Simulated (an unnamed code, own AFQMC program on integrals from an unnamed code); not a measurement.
**GeNH₂ (doublet): quantum Monte Carlo beside coupled cluster, cc-pVDZ**

How near does AFQMC come to the top of the ladder for GeNH₂ (doublet)?

Method: cc-pVDZ, frozen cores; program: unnamed code, Gaussian basis, and an in-house AFQMC program on its integrals; all values are calculated.

The runs, in order: PBE (unrestricted); r2SCAN (unrestricted); PBE0 (unrestricted); B3LYP (unrestricted); wB97M-V (unrestricted); B2PLYP (unrestricted); CCSD(T) on UHF; CCSDT(Q) on UHF; Phaseless AFQMC, CISD trial on UHF; Phaseless AFQMC, single-determinant trial on UHF; Free-projection AFQMC, CISD trial on UHF.

## (1) What is computed

The geometry is a PBE0/def2-TZVP stationary point (not a proven minimum) of the parent state, kept for this charge and spin. No spin-orbit coupling is included. The filled d shell of Ge may be among the frozen orbitals whatever the setting's name suggests; the logs give the count.

4 atoms, charge 0, spin multiplicity 2.

Atoms are counted from 1 here; the program's logs count them from 0.

Bond lengths: Ge1–N2 2.315 Å, N2–H3 1.021 Å, N2–H4 1.021 Å. Angles: Ge1–N2–H3 125.6°, Ge1–N2–H4 125.6°, H3–N2–H4 108.9°.

## (2) PBE (unrestricted)

in.yaml

```yaml
crystal:
  periodic: [false, false, false]
  atoms:
    - {symbol: Ge, position_ang: [0.000000, 0.000000, 0.431903]}
    - {symbol: N, position_ang: [0.000000, 0.000000, -1.883353]}
    - {symbol: H, position_ang: [0.000000, 0.830871, -2.477269]}
    - {symbol: H, position_ang: [0.000000, -0.830871, -2.477269]}
basis:
  gaussian: {orbitals: cc-pVDZ}
magnetization: {spin_polarized: true, initial_magnetization: 1}
hamiltonian: {xc: {name: PBE}}
output: {orbitals: {seedname: orbitals}}
```

Command:

```sh
$ dft run in.yaml --threads 1 --pin off --events-out ev --progress --plain --max-ram 1382MiB
```

Log:

```text
Functional definition: PBE
  name "PBE"
  cite "Perdew, Burke & Ernzerhof, Phys. Rev. Lett. 77, 3865 (1996) doi:10.1103/PhysRevLett.77.3865"
  parent pbe
  parameter kappa = 0.804
  parameter beta = 0.06672455060314922
  exchange = pbe_x(kappa = kappa, mu = beta*pi^2/3)
  correlation = pbe_c(beta = beta)
553 factors; integrals over basis functions are off by at most 1.2e-3 eV
mean field evaluation 1: about -58016.7519 eV, gradient 4.8e1 eV
mean field evaluation 2: about -57882.9464 eV, gradient 1.1e2 eV
mean field evaluation 4: about -58020.0238 eV, gradient 3.3e1 eV
mean field evaluation 8: about -58027.6852 eV, gradient 3.4e-1 eV
mean field evaluation 16: about -58027.6845 eV, gradient 4.8e-5 eV
mean field evaluation 32: about -58026.9703 eV, gradient 1.1e0 eV
mean field -58027.68446229 eV, -2132.4780714118 hartree, gradient 6.5e-6 eV, S^2 0.788140; 7 other end points of the search recorded, 0 dependent functions left out
reference -58027.68449196 eV, -2132.4780725023 hartree; 21, 20 occupied and 30, 31 virtual orbitals, 553 factors
Total energy: -58027.68449196 eV, -2132.4780725023 hartree
```

Wall time 12 s (1 thread of Intel Xeon at 2.50GHz (Skylake/Cascade Lake), shared host).

From the report: ⟨S²⟩ of the determinant 0.788 (pure doublet: 0.75).

## (3) r2SCAN (unrestricted)

Changes to in.yaml since step 2:

```diff
@@ -10,3 +10,2 @@
 magnetization: {spin_polarized: true, initial_magnetization: 1}
-hamiltonian: {xc: {name: PBE}}
-output: {orbitals: {seedname: orbitals}}
+hamiltonian: {xc: {name: r2SCAN}}
```

Same command.

Log:

```text
Functional definition: r2SCAN
  name "r2SCAN"
  cite "Furness, Kaplan, Ning, Perdew & Sun, J. Phys. Chem. Lett. 11, 8208 (2020) doi:10.1021/acs.jpclett.0c02405"
  cite "Furness, Kaplan, Ning, Perdew & Sun, J. Phys. Chem. Lett. 11, 9248 (2020) doi:10.1021/acs.jpclett.0c03077"
  parent r2scan
  parameter k0 = 0.174
  parameter k1 = 0.065
  parameter a1 = 4.9479
  exchange = r2scan_x(k0 = k0, k1 = k1, a1 = a1)
  correlation = r2scan_c
553 factors; integrals over basis functions are off by at most 1.2e-3 eV
mean field evaluation 1: about -58027.3157 eV, gradient 4.4e1 eV
mean field evaluation 2: about -57916.3321 eV, gradient 1.1e2 eV
mean field evaluation 4: about -58029.3832 eV, gradient 3.2e1 eV
mean field evaluation 8: about -58036.6767 eV, gradient 2.5e-1 eV
mean field evaluation 16: about -58036.6816 eV, gradient 3.5e-3 eV
mean field evaluation 32: about -58035.9776 eV, gradient 1.7e-5 eV
mean field -58036.68160825 eV, -2132.8087104274 hartree, gradient 2.4e-5 eV, S^2 0.835282; 6 other end points of the search recorded, 0 dependent functions left out
reference -58036.68161769 eV, -2132.8087107745 hartree; 21, 20 occupied and 30, 31 virtual orbitals, 553 factors
Total energy: -58036.68161769 eV, -2132.8087107745 hartree
```

Wall time 19 s (1 thread of Intel Xeon at 2.50GHz (Skylake/Cascade Lake), shared host).

From the report: ⟨S²⟩ of the determinant 0.835 (pure doublet: 0.75).

## (4) PBE0 (unrestricted)

Changes to in.yaml since step 3:

```diff
@@ -10,2 +10,3 @@
 magnetization: {spin_polarized: true, initial_magnetization: 1}
-hamiltonian: {xc: {name: r2SCAN}}
+hamiltonian: {xc: {name: PBE0}}
+output: {orbitals: {seedname: orbitals}}
```

Same command.

Log:

```text
Functional definition: PBE0
  name "PBE0"
  cite "Adamo & Barone, J. Chem. Phys. 110, 6158 (1999) doi:10.1063/1.478522"
  cite "Perdew, Burke & Ernzerhof, Phys. Rev. Lett. 77, 3865 (1996) doi:10.1103/PhysRevLett.77.3865"
  parent pbe
  parameter a = 0.25
  parameter kappa = 0.804
  parameter beta = 0.06672455060314922
  exchange = (1 - a)*pbe_x(kappa = kappa, mu = beta*pi^2/3) + a*exact_x
  correlation = pbe_c(beta = beta)
553 factors; integrals over basis functions are off by at most 1.2e-3 eV
mean field evaluation 1: about -58021.0798 eV, gradient 4.0e1 eV
mean field evaluation 2: about -57953.4709 eV, gradient 9.2e1 eV
mean field evaluation 4: about -58028.6275 eV, gradient 5.4e0 eV
mean field evaluation 8: about -58028.9079 eV, gradient 8.0e-1 eV
mean field evaluation 16: about -58028.9206 eV, gradient 1.3e-2 eV
mean field evaluation 32: about -58027.7694 eV, gradient 1.1e1 eV
mean field -58028.92059421 eV, -2132.5234984220 hartree, gradient 1.1e-5 eV, S^2 0.822615; 3 other end points of the search recorded, 0 dependent functions left out
reference -58028.92061635 eV, -2132.5234992359 hartree; 21, 20 occupied and 30, 31 virtual orbitals, 553 factors
Total energy: -58028.92061635 eV, -2132.5234992359 hartree
```

Run time: 7.5 s. Hardware: 1 thread of Intel Xeon at 2.50GHz (Skylake/Cascade Lake), shared host.

From the report: ⟨S²⟩ of the determinant 0.823 (pure doublet: 0.75).

## (5) B3LYP (unrestricted)

Changes to in.yaml since step 4:

```diff
@@ -10,3 +10,2 @@
 magnetization: {spin_polarized: true, initial_magnetization: 1}
-hamiltonian: {xc: {name: PBE0}}
-output: {orbitals: {seedname: orbitals}}
+hamiltonian: {xc: {name: B3LYP}}
```

Launched as before.

Log:

```text
Functional definition: B3LYP
  name "B3LYP"
  cite "Stephens, Devlin, Chabalowski & Frisch, J. Phys. Chem. 98, 11623 (1994) doi:10.1021/j100096a001"
  cite "Becke, Phys. Rev. A 38, 3098 (1988) doi:10.1103/PhysRevA.38.3098"
  cite "Lee, Yang & Parr, Phys. Rev. B 37, 785 (1988) doi:10.1103/PhysRevB.37.785"
  cite "Vosko, Wilk & Nusair, Can. J. Phys. 58, 1200 (1980) doi:10.1139/p80-159"
  parameter a0 = 0.2
  parameter ax = 0.72
  parameter ac = 0.81
  exchange = (1 - a0 - ax)*slater_x + ax*b88_x + a0*exact_x
  correlation = (1 - ac)*vwn_rpa_c + ac*lyp_c
553 factors; integrals over basis functions are off by at most 1.2e-3 eV
mean field evaluation 1: about -58030.2492 eV, gradient 4.3e1 eV
mean field evaluation 2: about -57948.0836 eV, gradient 1.0e2 eV
mean field evaluation 4: about -58038.1823 eV, gradient 1.2e1 eV
mean field evaluation 8: about -58039.2584 eV, gradient 6.1e-1 eV
mean field evaluation 16: about -58039.2638 eV, gradient 3.6e-3 eV
mean field evaluation 32: about -58039.1801 eV, gradient 1.1e0 eV
mean field -58039.26376843 eV, -2132.9036030638 hartree, gradient 2.3e-5 eV, S^2 0.785665; 3 other end points of the search recorded, 0 dependent functions left out
reference -58039.26396226 eV, -2132.9036101869 hartree; 21, 20 occupied and 30, 31 virtual orbitals, 553 factors
Total energy: -58039.26396226 eV, -2132.9036101869 hartree
```

Run time: 6.5 s. Hardware: 1 thread of Intel Xeon at 2.50GHz (Skylake/Cascade Lake), shared host.

From the report: ⟨S²⟩ of the determinant 0.786 (pure doublet: 0.75).

## (6) wB97M-V (unrestricted)

Changes to in.yaml since step 5:

```diff
@@ -10,2 +10,3 @@
 magnetization: {spin_polarized: true, initial_magnetization: 1}
-hamiltonian: {xc: {name: B3LYP}}
+hamiltonian: {xc: {name: wB97M-V}}
+output: {orbitals: {seedname: orbitals}}
```

Launched as before.

Log:

```text
Functional definition: wB97M-V
  name "wB97M-V"
  cite "Mardirossian & Head-Gordon, J. Chem. Phys. 144, 214110 (2016) doi:10.1063/1.4952647"
  cite "Becke, J. Chem. Phys. 107, 8554 (1997) doi:10.1063/1.475007"
  cite "Vydrov & Van Voorhis, J. Chem. Phys. 133, 244103 (2010) doi:10.1063/1.3521275"
  # Of w^i u^j: cxij and so on, Table III.
  parameter omega = 0.3/bohr
  parameter cx = 0.15
  parameter cx01 = 1.007
  parameter cx10 = 0.259
  parameter css00 = 0.443
  parameter css04 = -1.437
  parameter css10 = -4.535
  parameter css20 = -3.390
  parameter css43 = 4.278
  parameter cos00 = 1.000
  parameter cos10 = 1.358
  parameter cos20 = 2.924
  parameter cos21 = -8.812
  parameter cos60 = -1.390
  parameter cos61 = 9.142
  parameter b = 6.0
  parameter c = 0.01
  gx(w, u) = 1 - cx + cx01*u + cx10*w
  gss(w, u) = css00 + css04*u^4 + css10*w + css20*w^2 + css43*w^4*u^3
  gos(w, u) = cos00 + cos10*w + (cos20 + cos21*u)*w^2 + (cos60 + cos61*u)*w^6
  exchange = spin_sum(e_x_unif_sr(omega)*gx(b97_w, b97_u_x)) + cx*exact_x_sr(omega) + exact_x_lr(omega)
  correlation = spin_sum(e_c_pw_mod_same_spin*gss(b97_w, b97_u_same))
      + integral(e_c_pw_mod_opposite_spin*gos(b97_w_opposite, b97_u_opposite)) + vv10(b, c)
553 factors; integrals over basis functions are off by at most 1.2e-3 eV
152 factors; integrals over basis functions are off by at most 4.6e-6 eV
mean field evaluation 1: about -58028.1951 eV, gradient 3.4e1 eV
mean field evaluation 2: about -58003.9196 eV, gradient 7.0e1 eV
mean field evaluation 4: about -58033.9603 eV, gradient 7.6e-1 eV
mean field evaluation 8: about -58034.0046 eV, gradient 8.5e-2 eV
mean field evaluation 16: about -58034.0061 eV, gradient 7.6e-3 eV
mean field evaluation 32: about -58032.6177 eV, gradient 8.8e0 eV
mean field -58034.00609784 eV, -2132.7103872335 hartree, gradient 3.0e-5 eV, S^2 0.762514; 3 other end points of the search recorded, 0 dependent functions left out
reference -58034.00612831 eV, -2132.7103883530 hartree; 21, 20 occupied and 30, 31 virtual orbitals, 553 factors
Total energy: -58034.00612831 eV, -2132.7103883530 hartree
```

Run time: 23 s. Hardware: 1 thread of Intel Xeon at 2.50GHz (Skylake/Cascade Lake), shared host.

From the report: ⟨S²⟩ of the determinant 0.763 (pure doublet: 0.75).

## (7) B2PLYP (unrestricted)

Changes to in.yaml since step 6:

```diff
@@ -10,3 +10,3 @@
 magnetization: {spin_polarized: true, initial_magnetization: 1}
-hamiltonian: {xc: {name: wB97M-V}}
-output: {orbitals: {seedname: orbitals}}
+hamiltonian: {xc: {name: B2PLYP}}
+correlation: {electrons: outside_noble_gas}
```

Same command.

Log:

```text
Functional definition: B2PLYP
  name "B2PLYP"
  cite "Grimme, J. Chem. Phys. 124, 034108 (2006) doi:10.1063/1.2148954"
  cite "Becke, Phys. Rev. A 38, 3098 (1988) doi:10.1103/PhysRevA.38.3098"
  cite "Lee, Yang & Parr, Phys. Rev. B 37, 785 (1988) doi:10.1103/PhysRevB.37.785"
  parameter a = 0.53
  parameter c = 0.27
  exchange = (1 - a)*b88_x + a*exact_x
  correlation = (1 - c)*lyp_c + c*(mp2_os + mp2_ss)
553 factors; integrals over basis functions are off by at most 1.2e-3 eV
mean field evaluation 1: about -58016.9389 eV, gradient 3.4e1 eV
mean field evaluation 2: about -58016.9385 eV, gradient 3.4e1 eV
mean field evaluation 4: about -58021.9905 eV, gradient 9.4e0 eV
mean field evaluation 8: about -58022.7125 eV, gradient 1.7e-1 eV
mean field evaluation 16: about -58022.7221 eV, gradient 2.1e-2 eV
mean field evaluation 32: about -58021.3252 eV, gradient 1.1e1 eV
mean field evaluation 64: about -58004.7117 eV, gradient 1.7e1 eV
mean field -58022.72212130 eV, -2132.2957087443 hartree, gradient 3.9e-6 eV, S^2 0.822563; 6 other end points of the search recorded, 0 dependent functions left out
15 core orbitals not correlated: weight in the atoms' cores, before any rotation towards them, 1.000 or more for the frozen orbitals, at most 0.000 for the correlated occupied ones
reference -58022.72224385 eV, -2132.2957132476 hartree; 6, 5 occupied and 30, 31 virtual orbitals, 553 factors
second order -8.69459165 eV of doubles, -0.00000000 eV of singles
Total energy: -58025.06978359 eV, -2132.3819837421 hartree
```

Run time: 14 s. Hardware: 1 thread of Intel Xeon at 2.50GHz (Skylake/Cascade Lake), shared host.

From the report: ⟨S²⟩ of the determinant 0.823 (pure doublet: 0.75).

## (8) CCSD(T) on UHF

Changes to in.yaml since step 7:

```diff
@@ -10,3 +10,2 @@
 magnetization: {spin_polarized: true, initial_magnetization: 1}
-hamiltonian: {xc: {name: B2PLYP}}
-correlation: {electrons: outside_noble_gas}
+correlation: {method: ccsd_t, electrons: outside_noble_gas, hamiltonian_folder: ham}
```

Launched as before.

Log:

```text
Functional definition: HF
  name "HF"
  cite "Fock, Z. Phys. 61, 126 (1930) doi:10.1007/BF01340294"
  parent pbe
  exchange = exact_x
  correlation = 0
553 factors; integrals over basis functions are off by at most 1.2e-3 eV
mean field evaluation 1: about -57980.7870 eV, gradient 2.5e1 eV
mean field evaluation 2: about -57980.7876 eV, gradient 2.5e1 eV
mean field evaluation 4: about -57984.0522 eV, gradient 2.2e0 eV
mean field evaluation 8: about -57984.1149 eV, gradient 1.3e-1 eV
mean field evaluation 16: about -57984.1176 eV, gradient 2.7e-6 eV
mean field evaluation 32: about -57984.0709 eV, gradient 4.4e-4 eV
mean field evaluation 64: about -57983.6922 eV, gradient 5.3e-3 eV
mean field evaluation 96: about -57983.6909 eV, gradient 1.8e-6 eV
mean field evaluation 128: about -57984.4282 eV, gradient 1.0e-1 eV
mean field evaluation 160: about -57982.0409 eV, gradient 3.4e0 eV
mean field evaluation 192: about -57983.3156 eV, gradient 4.2e0 eV
mean field evaluation 224: about -57983.8483 eV, gradient 3.5e0 eV
mean field evaluation 256: about -57983.6518 eV, gradient 3.4e-2 eV
mean field evaluation 288: about -57983.6518 eV, gradient 2.6e-3 eV
mean field evaluation 320: about -57982.1611 eV, gradient 7.3e0 eV
mean field evaluation 352: about -57983.3450 eV, gradient 2.3e0 eV
mean field evaluation 384: about -57980.3347 eV, gradient 8.2e0 eV
mean field evaluation 416: about -57983.6909 eV, gradient 1.5e-4 eV
mean field evaluation 448: about -57981.7464 eV, gradient 2.2e-1 eV
mean field evaluation 480: about -57979.2054 eV, gradient 8.5e-2 eV
mean field evaluation 512: about -57981.4200 eV, gradient 8.4e-4 eV
mean field evaluation 544: about -57984.3833 eV, gradient 9.4e-1 eV
mean field evaluation 576: about -57982.4812 eV, gradient 1.8e-3 eV
mean field evaluation 608: about -57983.6908 eV, gradient 4.0e-2 eV
mean field evaluation 640: about -57981.5205 eV, gradient 2.0e-1 eV
mean field evaluation 672: about -57983.6909 eV, gradient 1.1e-2 eV
mean field evaluation 704: about -57981.1046 eV, gradient 8.6e-1 eV
mean field evaluation 736: about -57981.3347 eV, gradient 6.0e-2 eV
mean field evaluation 768: about -57979.5766 eV, gradient 1.3e-2 eV
mean field evaluation 800: about -57982.3793 eV, gradient 1.7e1 eV
mean field evaluation 832: about -57981.7487 eV, gradient 2.4e-2 eV
mean field evaluation 864: about -57978.6482 eV, gradient 1.9e1 eV
mean field evaluation 896: about -57984.1176 eV, gradient 2.4e-4 eV
mean field evaluation 928: about -57982.4085 eV, gradient 4.1e0 eV
mean field evaluation 960: about -57981.9543 eV, gradient 2.9e-1 eV
mean field evaluation 992: about -57981.0896 eV, gradient 1.6e-3 eV
mean field evaluation 1024: about -57981.1011 eV, gradient 9.5e-1 eV
mean field evaluation 1056: about -57978.5722 eV, gradient 2.9e-1 eV
mean field evaluation 1088: about -57982.4814 eV, gradient 2.8e-2 eV
mean field evaluation 1120: about -57982.4814 eV, gradient 2.8e-2 eV
mean field -57984.42886282 eV, -2130.8884574512 hartree, gradient 3.4e-6 eV, S^2 1.629361; 28 other end points of the search recorded, 0 dependent functions left out
determinant -57984.42886282 eV, -2130.8884574512 hartree, with singles and doubles -57991.29279691 eV, -2131.1407023764 hartree
determinant -57984.11760564 eV, -2130.8770189608 hartree, with singles and doubles -57991.40689977 eV, -2131.1448955791 hartree
determinant -57984.10459737 eV, -2130.8765409158 hartree, with singles and doubles -57991.39389296 eV, -2131.1444175879 hartree
determinant -57984.07089463 eV, -2130.8753023629 hartree, with singles and doubles -57991.12083702 eV, -2131.1343829671 hartree
determinant -57983.69090306 eV, -2130.8613379300 hartree, with singles and doubles -57990.81233964 eV, -2131.1230458975 hartree
determinant -57983.65181109 eV, -2130.8599013267 hartree, with singles and doubles -57989.74910480 eV, -2131.0839727378 hartree
determinant -57982.48121865 eV, -2130.8168828482 hartree, with singles and doubles -57989.02316579 eV, -2131.0572949711 hartree
determinant -57982.15571299 eV, -2130.8049207358 hartree, with singles and doubles -57988.71409598 eV, -2131.0459368653 hartree
determinant -57981.95996701 eV, -2130.7977272037 hartree, with singles and doubles -57988.59107557 eV, -2131.0414159485 hartree
determinant -57981.95489184 eV, -2130.7975406944 hartree, with singles and doubles -57989.36248562 eV, -2131.0697647450 hartree
determinant -57981.95423041 eV, -2130.7975163874 hartree, with singles and doubles -57988.18356086 eV, -2131.0264400590 hartree
determinant -57981.74871266 eV, -2130.7899637496 hartree, with singles and doubles -57988.00792710 eV, -2131.0199856376 hartree
determinant -57981.52154990 eV, -2130.7816156720 hartree, with singles and doubles -57987.83528226 eV, -2131.0136410565 hartree
determinant -57981.42001915 eV, -2130.7778844858 hartree, with singles and doubles -57987.72395019 eV, -2131.0095496785 hartree
determinant -57981.33482398 eV, -2130.7747536210 hartree, with singles and doubles -57987.61659212 eV, -2131.0056043421 hartree
determinant -57981.12550731 eV, -2130.7670613753 hartree, with singles and doubles -57987.53206429 eV, -2131.0024980018 hartree
determinant -57981.09457051 eV, -2130.7659244686 hartree, with singles and doubles -57988.67184812 eV, -2131.0443842847 hartree
determinant -57981.08961850 eV, -2130.7657424858 hartree, with singles and doubles -57987.51757680 eV, -2131.0019655963 hartree
determinant -57984.42886282 eV, -2130.8884574512 hartree, with singles and doubles -57991.37527302 eV, -2131.1437333175 hartree
determinant -57984.11760564 eV, -2130.8770189608 hartree, with singles and doubles -57991.41075589 eV, -2131.1450372889 hartree
determinant -57984.10459737 eV, -2130.8765409158 hartree, with singles and doubles -57991.40623962 eV, -2131.1448713191 hartree
determinant -57984.07089463 eV, -2130.8753023629 hartree, with singles and doubles -57991.30255978 eV, -2131.1410611553 hartree
15 core orbitals not correlated: weight in the atoms' cores, before any rotation towards them, 1.000 or more for the frozen orbitals, at most 0.000 for the correlated occupied ones
reference -57984.11760564 eV, -2130.8770189608 hartree; 6, 5 occupied and 30, 31 virtual orbitals, 553 factors
second order -6.64364710 eV of doubles, -0.00000000 eV of singles
cycle   1  -7.29314808 eV  change    2.2e-6 eV  update   1.7e-6
perturbative correction -0.32789964 eV, -0.0120500895 hartree
Total energy: -57991.73865336 eV, -2131.1570872986 hartree
```

It took 88 s on 1 thread of Intel Xeon at 2.50GHz (Skylake/Cascade Lake), shared host.

From the report: ⟨S²⟩ of the determinant 0.777 (pure doublet: 0.75); correlation -7.6210 eV; T1 0.047; largest double amplitude 0.09.

This run also writes the integrals to the folder ham.

(Continued in part 2 of 2.)
